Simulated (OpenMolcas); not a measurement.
# Ni²⁺ among point charges: CASSCF levels and susceptibility

Aim: the splitting of the states of Ni²⁺ in the field of 6 point charges, its lowest levels with spin-orbit coupling and its magnetic susceptibility.

The numbers are computed with OpenMolcas 26.06 (state-averaged CASSCF, spin-orbit coupling by RASSI with atomic mean-field integrals), except any that are marked as measured or tabulated.

1 further run of the same task is left out (it didn't finish).

## Step 1: Starting point

```
Species                           : Ni²⁺ (nickel, Z = 28, 26 electrons)
Basis                             : ANO-RCC-VDZP [5s4p2d1f], 34 functions
Scalar Hamiltonian                : DKH2, point nucleus
Inactive shells                   : 1s 2s 2p 3s 3p
Active space                      : 8 electrons in 5 orbitals (3d)
Some configurations of this space : 3d8
Orbitals                          : optimised for each spin and parity, averaged over all roots
```

The outer shells:

3d8
```
3d [↑↓][↑↓][↑↓][↑ ][↑ ]
```

The ion sits among 6 point charges of -2 e arranged as a tetragonal octahedron (D4h), 1.95 Å from the ion, with the axial distance 2.106 Å. The active orbitals were held to one l.

The work runs as a chain of OpenMolcas steps in one folder; each step below is one input file. Labels, J, g values, rates, χT and fits are worked out afterwards by a script from the matrices that RASSI stores. The input lists half of the charges; inversion (Group=XYZ) makes the rest.

## Step 2: Basis and integrals

Input file a.inp:

```
&GATEWAY
Coord
1

Ni 0.0 0.0 0.0
Basis=ANO-RCC-VDZP
Group=XYZ
NoMove
AngMom=0.0 0.0 0.0
AMFI
XField
3 Angstrom 0
1.950000 0.000000 0.000000 -2.000000
0.000000 1.950000 0.000000 -2.000000
0.000000 0.000000 2.106000 -2.000000
&SEWARD
```

Launch:

```bash
OMP_NUM_THREADS=1 MOLCAS_MEM=1689 MOLCAS_PROJECT=a pymolcas a.inp > a.log
```

Log:

```text
Basis set label: NI.ANO-RCC...5S4P2D1F.

      Electronic valence basis set:
      ------------------
      Associated Effective Charge  28.000000 au
      Associated Actual Charge     28.000000 au
      Nuclear Model: Point charge

      Shell  nPrim  nBasis  Cartesian Spherical Contaminant
         s      21       5        X
         p      15       4        X
         d      10       2                 X
         f       6       1                 X
                  Relativistic Douglas-Kroll-Hess integrals:
                    - DKH order of Hamiltonian: 2
                    - DKH order of Properties : 0
                  Atomic mean-field integrals
```

## Step 3: CASSCF: triplets of even parity, 10 roots

Input file a.inp:

```
&RASSCF
FileOrb=start.orb
Symmetry=1
Spin=3
nActEl=8 0 0
Inactive=3 6
Ras2=5 0
CIRoot=10 10 1
SDav=10
CIMx=300
Iter=120 100
PrWF=0.3
OrbListing=Nothing
MaxOrb=0
SupSym
1
10 4 5 6 7 8 11 12 13 14 15
0
>>> COPY $Project.JobIph JOB001
```

Launch:

```bash
OMP_NUM_THREADS=1 MOLCAS_MEM=1689 MOLCAS_PROJECT=a pymolcas a.inp > a.log
```

start.orb holds the contracted functions of the basis, ordered by shell, or the orbitals of the step before.

Log, shortened:

```text
[...]
      Number of active orbitals                  5
[...]
      Spin quantum number                      1.0
[...]
      Active orbitals                            5   0
[...]
      Number of CSFs                            10
      Number of root(s) required                10
[...]
      Convergence after 10 iterations
[...]
      Natural orbitals and occupation numbers for root  1
      sym 1:   2.000000   2.000000   1.000000   2.000000   1.000000
      Natural orbitals and occupation numbers for root  2
      sym 1:   2.000000   1.028704   1.971296   1.971296   1.028704
      Natural orbitals and occupation numbers for root  3
      sym 1:   2.000000   1.971296   1.028704   1.028704   1.971296
::    RASSCF root number  1 Total energy:  -1524.56740206
::    RASSCF root number  2 Total energy:  -1524.54852882
::    RASSCF root number  3 Total energy:  -1524.54852882
[...]
::    RASSCF root number  7 Total energy:  -1524.53068654
::    RASSCF root number  8 Total energy:  -1524.45972709
::    RASSCF root number  9 Total energy:  -1524.44985841
::    RASSCF root number 10 Total energy:  -1524.44985841
```

## Step 4: CASSCF: singlets of even parity, 15 roots

Input file a.inp:

```
&RASSCF
FileOrb=start.orb
Symmetry=1
Spin=1
nActEl=8 0 0
Inactive=3 6
Ras2=5 0
CIRoot=15 15 1
SDav=15
CIMx=300
Iter=120 100
PrWF=0.3
OrbListing=Nothing
MaxOrb=0
SupSym
1
10 4 5 6 7 8 11 12 13 14 15
0
>>> COPY $Project.JobIph JOB002
```

Log, shortened:

```text
[...]
      Number of active orbitals                  5
[...]
      Spin quantum number                      0.0
[...]
      Active orbitals                            5   0
[...]
      Number of CSFs                            15
      Number of root(s) required                15
[...]
      Convergence after  8 iterations
[...]
      Natural orbitals and occupation numbers for root  1
      sym 1:   1.927730   1.927730   1.858182   0.842099   1.444260
      Natural orbitals and occupation numbers for root  2
      sym 1:   2.000000   1.881483   1.118517   1.118517   1.881483
      Natural orbitals and occupation numbers for root  3
      sym 1:   1.319350   2.000000   1.680650   1.319350   1.680650
::    RASSCF root number  1 Total energy:  -1524.48535798
::    RASSCF root number  2 Total energy:  -1524.48217632
::    RASSCF root number  3 Total energy:  -1524.46955866
[...]
::    RASSCF root number 12 Total energy:  -1524.42108580
::    RASSCF root number 13 Total energy:  -1524.41925134
::    RASSCF root number 14 Total energy:  -1524.41621063
::    RASSCF root number 15 Total energy:  -1524.26110048
```

## Step 5: RASSI: spin-orbit coupling between the states

Input file a.inp:

```
&RASSI
NrOfJobIphs=2 10 15
1 2 3 4 5 6 7 8 9 10
1 2 3 4 5 6 7 8 9 10 11 12 13 14 15
IphNames
JOB001
JOB002
EJob
SpinOrbit
DIPRint=1.0
SOCoupling=1000.0
Subsets=2
Property=9
'ANGMOM' 1 'ANGMOM' 2 'ANGMOM' 3 'MLTPL  1' 1 'MLTPL  1' 2 'MLTPL  1' 3
'AMFI' 1 'AMFI' 2 'AMFI' 3
SOProperty=3
'ANGMOM' 1 'ANGMOM' 2 'ANGMOM' 3
```

Log, shortened:

```text
SPIN-FREE ENERGIES:
  (Shifted by EMIN (a.u.) =      -1524.5674020555)
 SF State       Relative EMIN(au)   Rel lowest level(eV)    D:o, cm**(-1)      L_eff
     1             0.0000000000        0.0000000000              0.0000         3.0
     2             0.0188732367        0.5135669331           4142.1967         3.0
     3             0.0188732367        0.5135669331           4142.1967         3.0
     4             0.0222978956        0.6067566487           4893.8224         3.0
     5             0.0358811838        0.9763767521           7875.0096         2.9
     6             0.0367155151        0.9990800630           8058.1241         3.0
     7             0.0367155151        0.9990800630           8058.1241         3.0
    11             0.0820440792        2.2325331289          18006.5940         2.3
    12             0.0852257398        2.3191105230          18704.8878         2.3
    13             0.0978433968        2.6624544613          21474.1434         2.1
[...]
Eigenvalues of complex Hamiltonian:
   -----------------------------------
  (Shifted by EMIN (a.u.) =      -1524.5674020555)
 SO State       Relative EMIN(au)   Rel lowest level(eV)    D:o, cm**(-1)     J-value
     1            -0.0010084649        0.0000000000              0.0000         3.0
     2            -0.0009863032        0.0006030498              4.8639         2.7
     3            -0.0009863032        0.0006030498              4.8639         2.7
     4             0.0159806691        0.4622978883           3728.6839         2.4
     5             0.0164989373        0.4764006836           3842.4306         2.1
     6             0.0187220726        0.5368952758           4330.3524         2.6
     7             0.0187220726        0.5368952758           4330.3524         2.6
     8             0.0193066106        0.5528013648           4458.6437         3.0
     9             0.0208959187        0.5960486416           4807.4565         2.1
    10             0.0218778441        0.6227681928           5022.9642         2.6
    11             0.0220938239        0.6286453023           5070.3663         2.7
[...]
```

Time for these steps: 5.6 s (1 thread, shared host).

States without spin-orbit coupling:

| state | degeneracy | E (cm-1) | free-ion L (%) |
| --- | --- | --- | --- |
| 3B1 | 1 | 0 | F (100) |
| 3E | 2 | 4142 | F (100) |
| 3B2 | 1 | 4894 | F (100) |
| 3A2 | 1 | 7875 | F (95) |
| 3E | 2 | 8058 | F (100) |
| 1A1 | 1 | 18007 | D (87) |
| 1B1 | 1 | 18705 | D (87) |
| 1E | 2 | 21474 | D (95) |
| 1B2 | 1 | 22409 | D (95) |
| 3A2 | 1 | 23632 | P (95) |
| 3E | 2 | 25798 | P (99) |
| 1A2 | 1 | 26987 | G (100) |
| 1A1 | 1 | 27766 | G (90) |
| 1E | 2 | 30590 | G (96) |
| 1A1 | 1 | 31643 | G (96) |
| 1E | 2 | 32113 | G (99) |
| 1B1 | 1 | 32515 | G (87) |
| 1B2 | 1 | 33183 | G (95) |
| 1A1 | 1 | 67225 | S (99) |

With spin-orbit coupling:

```
E (cm-1)  Degeneracy  Label  2S+1               g
     0.0           1     B2     3                
     4.9           2      E     3  0.00 0.00 4.98
    3729           1     A1     3                
    3842           1     A2     3                
    4330           2      E     3  0.00 0.00 2.02
    4459           1     B1     3                
    4807           1     B2     3                
    5023           1     B1     3                
    5070           2      E     3  0.00 0.00 2.98
    7174           1     A1     3                
    7697           2      E     3  0.00 0.00 0.97
    8107           1     A2     3                
    8656           1     B2     3                
    8823           1     B1     3                
    8871           2      E     3  0.00 0.00 1.06
    8985           1     A1     3                
   18243           1     A1     1                
   18918           1     B1     1                
   21396           2      E     1  0.00 0.00 1.87
   22371           1     B2     1                
   23844           1     A1     3                
   24084           2      E     3  0.00 0.00 3.72
   25778           1     B1     3                
   25990           1     B2     3
```

Principal g values are given for doublets only; a zero marks a field direction without first-order Zeeman splitting.

Powder χT (cm³ K/mol): 0.90 at 2 K, 1.43 at 5 K, 1.57 at 10 K, 1.60 at 20 K, 1.63 at 50 K, 1.65 at 100 K, 1.67 at 150 K, 1.69 at 200 K, 1.72 at 250 K, 1.74 at 300 K.

Orbitals of the lowest block (energies include the constant potential of the surroundings):

| shell | space | energy (hartree) | mean occupation | ⟨r²⟩ (bohr²) |
| --- | --- | --- | --- | --- |
| 1s | inactive | -306.3284 | 2.000 | 0.00389 |
| 2s | inactive | -36.1782 | 2.000 | 0.0700 |
| 2p | inactive | -30.6423 | 6.000 | 0.0567 |
| 3s | inactive | -2.5887 | 2.000 | 0.633 |
| 3p | inactive | -0.8945 | 6.000 | 0.719 |
| 3d | RAS2 |  | 8.000 | 1.29 |

## Step 6: What came out

```
                                            quantity                            value
                                              method                           CASSCF
                              spin-free ground state  3B1, 1-fold in its orbital part
first state of the same spin within the active space                  3E at 4140 cm⁻¹
                                        lowest level                        1-fold B2
                                          next level                         4.9 cm⁻¹
                                         χT at 300 K                   1.74 cm³ K/mol
                           effective moment at 300 K                          3.73 μB
```

The spin-free ground state (3B1) comes to 100 % from free-ion F terms and keeps the highest spin of the shell. χT at 300 K is 1.74, against 1.00 cm³ K/mol for the spin alone, so orbital moment adds to it. The field of point charges can differ much from that of real complexes. This is an electrostatic model: the charges have no orbitals.

Time and hardware: the OpenMolcas run behind this needed 5.6 s of wall time on one thread (processor not recorded).
